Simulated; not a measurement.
**TiNbC2 under changes of volume**

One of the cells (10.814 Å³/atom); the others are scaled copies at fixed shape and fractional positions:

```xyz
4
Lattice="1.5652 0.9037 5.0967 -1.5652 0.9037 5.0967 0.0000 -1.8074 5.0967" Properties=species:S:1:pos:R:3 pbc="T T T"
Nb    0.0000    0.0000    0.0000
Ti    0.0000    0.0000    7.6450
C     0.0000    0.0000    3.7853
C     0.0000    0.0000   11.5047
```

The cell comes from a database or a generator and needn't be the stable form of this composition.

| Property | Result |
| --- | --- |
| Program | unnamed code |
| Functional | PBEsol |
| Potentials or basis | built-in PAW |
| Cutoff | 420 eV (not typed: the program's choice for these potentials) |
| k mesh | 10 × 10 × 10 |
| Occupations | fermi-dirac, width 0.05 eV |
| Spin | no spin polarisation |

```tsv
volume (Å³/atom)	energy over the lowest point (meV/atom)	pressure (GPa)	largest force (eV/Å)
10.165	7.78	9.2	0.019
10.381	0.00	2.5	0.087
10.597	0.86	-3.6	0.150
10.814	9.47	-9.0	0.207
11.030	?	?	?
11.246	46.96	-18.4	0.308
11.462	74.48	-22.3	0.353
```

What does the run at 11.030 Å³/atom give?

Energy over the lowest point 25.07 meV/atom; pressure -13.9 GPa; largest force 0.260 eV/Å.

Worked out: A Birch-Murnaghan fit of order 3 (a polynomial in V^(-2/3)) to the other rows has its minimum at 10.47 Å³/atom with B0 = V·E''(V) = 297 GPa and B' = 4.1 at fixed shape and positions, which overstates the stiffness. It gives 25.08 meV/atom at 11.030 Å³/atom, against the run's 25.07, and -dE/dV = -14.0 GPa, against -13.9.

Energies are extrapolated to zero smearing.

Caveats: the PAW data sets come from PBE, with cores solved anew for the run's functional, which leaves a small shift of forces and pressure.

Time and hardware: 7 timed runs behind this (PBEsol single point; inputs of 4 atoms) took 4.1 to 7.8 s of wall time each (median 5.3 s), on one thread of Intel Xeon at 2.3 GHz. Launch command: `dft run input.yaml --threads 1 --pin off --max-ram 3584MiB --backend cpu --events-out ev --progress --plain --runs-dir out`. The hosts were shared, so the times are rough. The program was a development build.
